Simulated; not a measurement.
**H₄OS₂Si: single points with varied inputs**

How do the results and run time of H₄OS₂Si respond when the settings are drawn wide?

The runs use an electronic-structure code, Gaussian basis; the settings change from run to run.

## Step 1: The molecule

An earlier PBE0-D4 in a triple-zeta def2 set relaxation fixed the geometry.

SMILES `O[SiH](S)S`, 8 atoms, charge 0, spin multiplicity 1.

Atoms are counted from 1 here; the program's logs count them from 0.

Bond lengths: O1–Si2 1.636 Å, O1–H5 0.959 Å, Si2–S3 2.136 Å, Si2–S4 2.133 Å, Si2–H6 1.475 Å, S3–H7 1.343 Å, S4–H8 1.344 Å. Angles: Si2–O1–H5 118.2°, O1–Si2–S3 106.5°, O1–Si2–S4 116.0°, O1–Si2–H6 105.2°, S3–Si2–S4 109.8°, S3–Si2–H6 114.5°, S4–Si2–H6 105.1°, Si2–S3–H7 94.2°, Si2–S4–H8 94.3°.

## Step 2: wB97X/pcseg-2

This run has density fitting with def2-universal-jkfit, high accuracy.

File in.yaml:

```yaml
crystal:
  periodic: [false, false, false]
  atoms:
    - {symbol: O, position_ang: [-0.808886, 1.456750, -0.751428]}
    - {symbol: Si, position_ang: [0.070771, 0.521184, 0.261607]}
    - {symbol: S, position_ang: [1.617279, -0.361257, -0.917386]}
    - {symbol: S, position_ang: [-1.003315, -1.002078, 1.298286]}
    - {symbol: H, position_ang: [-1.227516, 1.038692, -1.506030]}
    - {symbol: H, position_ang: [0.550872, 1.436940, 1.313678]}
    - {symbol: H, position_ang: [1.910534, -1.302668, -0.005730]}
    - {symbol: H, position_ang: [-1.017438, -1.844664, 0.251203]}
basis:
  gaussian: {orbitals: pcseg-2, fitting: {mean_field: def2-universal-jkfit}}
hamiltonian: {xc: {name: wB97X}}
accuracy: high
output: {forces: true}
```

The run is started by

```bash
> dft run in.yaml --threads 2 --pin off --events-out ev --progress --plain --max-ram 4352MiB
```

The program printed (excerpt; [...] marks lines left out):

```text
Functional definition: wB97X
  name "wB97X"
  cite "Chai & Head-Gordon, J. Chem. Phys. 128, 084106 (2008) doi:10.1063/1.2834918"
  cite "Becke, J. Chem. Phys. 107, 8554 (1997) doi:10.1063/1.475007"
[...]
  # The coefficients of nought are those of the uniform gas.
[...]
      + exact_x_lr(omega)
[...]
      + integral(e_c_pw_opposite_spin*poly(b97_u_opposite, 1, cos1, cos2, cos3, cos4))
533 factors; integrals over basis functions are off by at most 1.2e0 eV
533 factors; integrals over basis functions are off by at most 7.4e-7 eV
[...]
mean field -31665.32661033 eV, -1163.6792894004 hartree, gradient 4.0e-8 eV, S^2 0.000000; 0 other end points of the search recorded, 0 dependent functions left out
[...]
reference -31665.32660691 eV, -1163.6792892747 hartree; 29, 29 occupied and 159, 159 virtual orbitals, 533 factors
Total energy: -31665.32660691 eV, -1163.6792892747 hartree
Atom 0 at    -0.808886     1.456750    -0.751428 Å, force    -0.086925    -0.240009    -0.123797 eV/Å
Atom 1 at     0.070771     0.521184     0.261607 Å, force     0.068132     0.127996     0.117243 eV/Å
Atom 2 at     1.617279    -0.361257    -0.917386 Å, force    -0.040720    -0.080234     0.162820 eV/Å
Atom 3 at    -1.003315    -1.002078     1.298286 Å, force     0.045738    -0.022231    -0.210875 eV/Å
Atom 4 at    -1.227516     1.038692    -1.506030 Å, force     0.057842     0.144132     0.115684 eV/Å
Atom 5 at     0.550872     1.436940     1.313678 Å, force    -0.010786    -0.087007    -0.081268 eV/Å
Atom 6 at     1.910534    -1.302668    -0.005730 Å, force    -0.008487     0.091647    -0.103690 eV/Å
Atom 7 at    -1.017438    -1.844664     0.251203 Å, force    -0.024794     0.065706     0.123882 eV/Å
Dipole moment:    -0.062777    -0.280098    -0.162885 e Å
```

Run time: 26 s. Hardware: 2 threads of Arm Neoverse V2, shared host; peak memory 0.65 GiB.

Largest force 0.284 eV/Å, dipole 1.59 D.

## Step 3: HSE06/def2-TZVP

This run has charge -1, multiplicity 2, restricted open-shell orbitals, a point charge of 2.00 e beside it, high accuracy, the search for lower states set to light.

in.yaml: that of step 2 with these lines changed.

```diff
@@ -12,5 +12,7 @@
 basis:
-  gaussian: {orbitals: pcseg-2, fitting: {mean_field: def2-universal-jkfit}}
-hamiltonian: {xc: {name: wB97X}}
+  gaussian: {orbitals: def2-TZVP, point_charges: [{charge: 2.00, position_ang: [4.806, 0.517, -0.544]}]}
+total_charge: -1
+magnetization: {spin_polarized: false, initial_magnetization: 1}
+hamiltonian: {xc: {name: HSE06}}
 accuracy: high
-output: {forces: true}
+scf: {lower_state_search: light}
```

Same command.

The program printed (excerpt; [...] marks lines left out):

```text
Functional definition: HSE06
  name "HSE06"
  cite "Heyd, Scuseria & Ernzerhof, J. Chem. Phys. 118, 8207 (2003) doi:10.1063/1.1564060"
  cite "Krukau, Vydrov, Izmaylov & Scuseria, J. Chem. Phys. 125, 224106 (2006) doi:10.1063/1.2404663"
  cite "Heyd & Scuseria, J. Chem. Phys. 120, 7274 (2004) doi:10.1063/1.1668634"
  cite "Ernzerhof & Perdew, J. Chem. Phys. 109, 3313 (1998) doi:10.1063/1.476928"
  cite "Perdew, Burke & Ernzerhof, Phys. Rev. Lett. 77, 3865 (1996) doi:10.1103/PhysRevLett.77.3865"
  parent pbe
[...]
  # The whole range is PBE's own exchange, as in plane waves. The composition of these papers is wPBEh.
[...]
2939 factors; integrals over basis functions are off by at most 3.7e-9 eV
107 factors; integrals over basis functions are off by at most 2.6e-9 eV
[...]
mean field -31658.86776086 eV, -1163.4419310603 hartree, gradient 7.5e-8 eV, S^2 0.750000; 5 other end points of the search recorded, 0 dependent functions left out
reference -31658.86776452 eV, -1163.4419311947 hartree; 30, 29 occupied and 136, 137 virtual orbitals, 2939 factors
Total energy: -31658.86776452 eV, -1163.4419311947 hartree
```

It took 40 s on 2 threads of Arm Neoverse V2, shared host; peak memory 0.97 GiB.

## Step 4: revPBE0/STO-3G

Options: atoms shaken by 0.15 Å.

File in.yaml:

```yaml
crystal:
  periodic: [false, false, false]
  atoms:
    - {symbol: O, position_ang: [-1.069246, 1.433746, -0.823272]}
    - {symbol: Si, position_ang: [0.307487, 0.279238, 0.432050]}
    - {symbol: S, position_ang: [1.406828, -0.516943, -0.862560]}
    - {symbol: S, position_ang: [-0.824193, -1.071467, 1.009870]}
    - {symbol: H, position_ang: [-1.200003, 1.108258, -1.371879]}
    - {symbol: H, position_ang: [0.527565, 1.225790, 1.161928]}
    - {symbol: H, position_ang: [2.198478, -1.306796, -0.099310]}
    - {symbol: H, position_ang: [-1.071407, -1.963595, 0.023810]}
basis:
  gaussian: {orbitals: STO-3G}
hamiltonian: {xc: {name: revPBE0}}
output: {forces: true}
```

The command is unchanged.

The program printed (excerpt; [...] marks lines left out):

```text
Functional definition: revPBE0
  name "revPBE0"
  cite "Zhang & Yang, Phys. Rev. Lett. 80, 890 (1998) doi:10.1103/PhysRevLett.80.890"
  cite "Adamo & Barone, J. Chem. Phys. 110, 6158 (1999) doi:10.1063/1.478522"
  cite "Perdew, Burke & Ernzerhof, Phys. Rev. Lett. 77, 3865 (1996) doi:10.1103/PhysRevLett.77.3865"
[...]
417 factors; integrals over basis functions are off by at most 3.1e-5 eV
[...]
mean field -31283.26666294 eV, -1149.6388453033 hartree, gradient 1.1e-5 eV, S^2 0.000000; 0 other end points of the search recorded, 0 dependent functions left out
[...]
reference -31283.26668144 eV, -1149.6388459832 hartree; 29, 29 occupied and 7, 7 virtual orbitals, 417 factors
Total energy: -31283.26668144 eV, -1149.6388459832 hartree
Atom 0 at    -1.069246     1.433746    -0.823272 Å, force    16.711331    32.177763    59.939508 eV/Å
Atom 1 at     0.307487     0.279238     0.432050 Å, force    -5.965514     4.393856    -8.756704 eV/Å
Atom 2 at     1.406828    -0.516943    -0.862560 Å, force     6.323973    -2.593876    -6.649083 eV/Å
Atom 3 at    -0.824193    -1.071467     1.009870 Å, force    -7.018483    -6.752734     6.169817 eV/Å
Atom 4 at    -1.200003     1.108258    -1.371879 Å, force   -12.955667   -34.641299   -56.755749 eV/Å
Atom 5 at     0.527565     1.225790     1.161928 Å, force     2.152344     6.790306     6.452150 eV/Å
Atom 6 at     2.198478    -1.306796    -0.099310 Å, force    -0.037318    -0.005796     0.214515 eV/Å
Atom 7 at    -1.071407    -1.963595     0.023810 Å, force     0.789334     0.631780    -0.614453 eV/Å
Dipole moment:     0.439046    -0.576957     0.108619 e Å
```

It took 0.65 s on 2 threads of Arm Neoverse V2, shared host.

Largest force 70.053 eV/Å, dipole 3.52 D.

## Step 5: revPBE/STO-3G

Set apart from the defaults: the search for lower states set to off.

File in.yaml:

```yaml
crystal:
  periodic: [false, false, false]
  atoms:
    - {symbol: O, position_ang: [-0.808886, 1.456750, -0.751428]}
    - {symbol: Si, position_ang: [0.070771, 0.521184, 0.261607]}
    - {symbol: S, position_ang: [1.617279, -0.361257, -0.917386]}
    - {symbol: S, position_ang: [-1.003315, -1.002078, 1.298286]}
    - {symbol: H, position_ang: [-1.227516, 1.038692, -1.506030]}
    - {symbol: H, position_ang: [0.550872, 1.436940, 1.313678]}
    - {symbol: H, position_ang: [1.910534, -1.302668, -0.005730]}
    - {symbol: H, position_ang: [-1.017438, -1.844664, 0.251203]}
basis:
  gaussian: {orbitals: STO-3G}
hamiltonian: {xc: {name: revPBE}}
scf: {lower_state_search: off}
output: {forces: true}
```

Launched as before.

The program printed (excerpt; [...] marks lines left out):

```text
Functional definition: revPBE
  name "revPBE"
  cite "Zhang & Yang, Phys. Rev. Lett. 80, 890 (1998) doi:10.1103/PhysRevLett.80.890"
  cite "Perdew, Burke & Ernzerhof, Phys. Rev. Lett. 77, 3865 (1996) doi:10.1103/PhysRevLett.77.3865"
[...]
415 factors; integrals over basis functions are off by at most 3.9e-5 eV
[...]
mean field -31294.94264139 eV, -1150.0679295969 hartree, gradient 1.6e-6 eV, S^2 0.000000; 0 other end points of the search recorded, 0 dependent functions left out
[...]
reference -31294.94266609 eV, -1150.0679305048 hartree; 29, 29 occupied and 7, 7 virtual orbitals, 415 factors
Total energy: -31294.94266609 eV, -1150.0679305048 hartree
Atom 0 at    -0.808886     1.456750    -0.751428 Å, force     0.172719     3.990116     1.751306 eV/Å
Atom 1 at     0.070771     0.521184     0.261607 Å, force     0.941078    -1.202929     1.117656 eV/Å
Atom 2 at     1.617279    -0.361257    -0.917386 Å, force     0.443452     0.333745    -0.896523 eV/Å
Atom 3 at    -1.003315    -1.002078     1.298286 Å, force    -0.275634     0.175745     1.027032 eV/Å
Atom 4 at    -1.227516     1.038692    -1.506030 Å, force    -1.281434    -2.178034    -2.619097 eV/Å
Atom 5 at     0.550872     1.436940     1.313678 Å, force    -0.160065    -0.014662    -0.301387 eV/Å
Atom 6 at     1.910534    -1.302668    -0.005730 Å, force     0.204660    -0.589625     0.596820 eV/Å
Atom 7 at    -1.017438    -1.844664     0.251203 Å, force    -0.044777    -0.514355    -0.675808 eV/Å
Dipole moment:    -0.083662    -0.179208    -0.158731 e Å
Checks for a lower state left out: stability, starts, cluster_reference, orbital_swaps, neighbouring_geometries, increment
```

Wall time 0.5 s (2 threads of Arm Neoverse V2, shared host).

Largest force 4.361 eV/Å, dipole 1.22 D.

## Step 6: B2PLYP/def2-mTZVP

Set apart from the defaults: atoms shaken by 0.08 Å, high accuracy.

File in.yaml:

```yaml
crystal:
  periodic: [false, false, false]
  atoms:
    - {symbol: O, position_ang: [-0.811823, 1.580069, -0.661705]}
    - {symbol: Si, position_ang: [0.002107, 0.580822, 0.371774]}
    - {symbol: S, position_ang: [1.692591, -0.336399, -1.012480]}
    - {symbol: S, position_ang: [-1.019904, -0.992491, 1.222848]}
    - {symbol: H, position_ang: [-1.317471, 1.001804, -1.526508]}
    - {symbol: H, position_ang: [0.509106, 1.557861, 1.301791]}
    - {symbol: H, position_ang: [1.977389, -1.284569, -0.045136]}
    - {symbol: H, position_ang: [-1.000817, -1.851594, 0.324508]}
basis:
  gaussian: {orbitals: def2-mTZVP}
hamiltonian: {xc: {name: B2PLYP}}
accuracy: high
output: {forces: true}
```

The command is unchanged.

The program printed (excerpt; [...] marks lines left out):

```text
Functional definition: B2PLYP
  name "B2PLYP"
  cite "Grimme, J. Chem. Phys. 124, 034108 (2006) doi:10.1063/1.2148954"
  cite "Becke, Phys. Rev. A 38, 3098 (1988) doi:10.1103/PhysRevA.38.3098"
  cite "Lee, Yang & Parr, Phys. Rev. B 37, 785 (1988) doi:10.1103/PhysRevB.37.785"
[...]
1997 factors; integrals over basis functions are off by at most 4.0e-9 eV
[...]
mean field -31645.17788369 eV, -1162.9388373535 hartree, gradient 3.1e-8 eV, S^2 0.000000; 0 other end points of the search recorded, 0 dependent functions left out
16 core orbitals not correlated: weight in the atoms' cores, before any rotation towards them, 1.000 or more for the frozen orbitals, at most 0.000 for the correlated occupied ones
reference -31645.17791016 eV, -1162.9388383264 hartree; 13, 13 occupied and 73, 73 virtual orbitals, 1997 factors
second order -18.80087669 eV of doubles, -0.00000000 eV of singles
[...]
Total energy: -31650.25414687 eV, -1163.1253865846 hartree
Atom 0 at    -0.811823     1.580069    -0.661705 Å, force    -2.571963    -2.677569    -3.878322 eV/Å
Atom 1 at     0.002107     0.580822     0.371774 Å, force     2.027048     0.173141    -2.942600 eV/Å
Atom 2 at     1.692591    -0.336399    -1.012480 Å, force    -1.246577     0.167297     1.947887 eV/Å
Atom 3 at    -1.019904    -0.992491     1.222848 Å, force    -0.925021     1.606308     3.822967 eV/Å
Atom 4 at    -1.317471     1.001804    -1.526508 Å, force     2.259309     2.619511     3.821579 eV/Å
Atom 5 at     0.509106     1.557861     1.301791 Å, force     0.162635    -0.032575     0.743858 eV/Å
Atom 6 at     1.977389    -1.284569    -0.045136 Å, force     0.011167     0.409534    -0.658641 eV/Å
Atom 7 at    -1.000817    -1.851594     0.324508 Å, force     0.283402    -2.265647    -2.856727 eV/Å
Dipole moment:    -0.276941    -0.322956     0.026096 e Å
```

Run time: 16 s. Hardware: 2 threads of Arm Neoverse V2, shared host; peak memory 0.51 GiB.

Largest force 5.369 eV/Å, dipole 2.05 D.

[end of part 1 of 2]
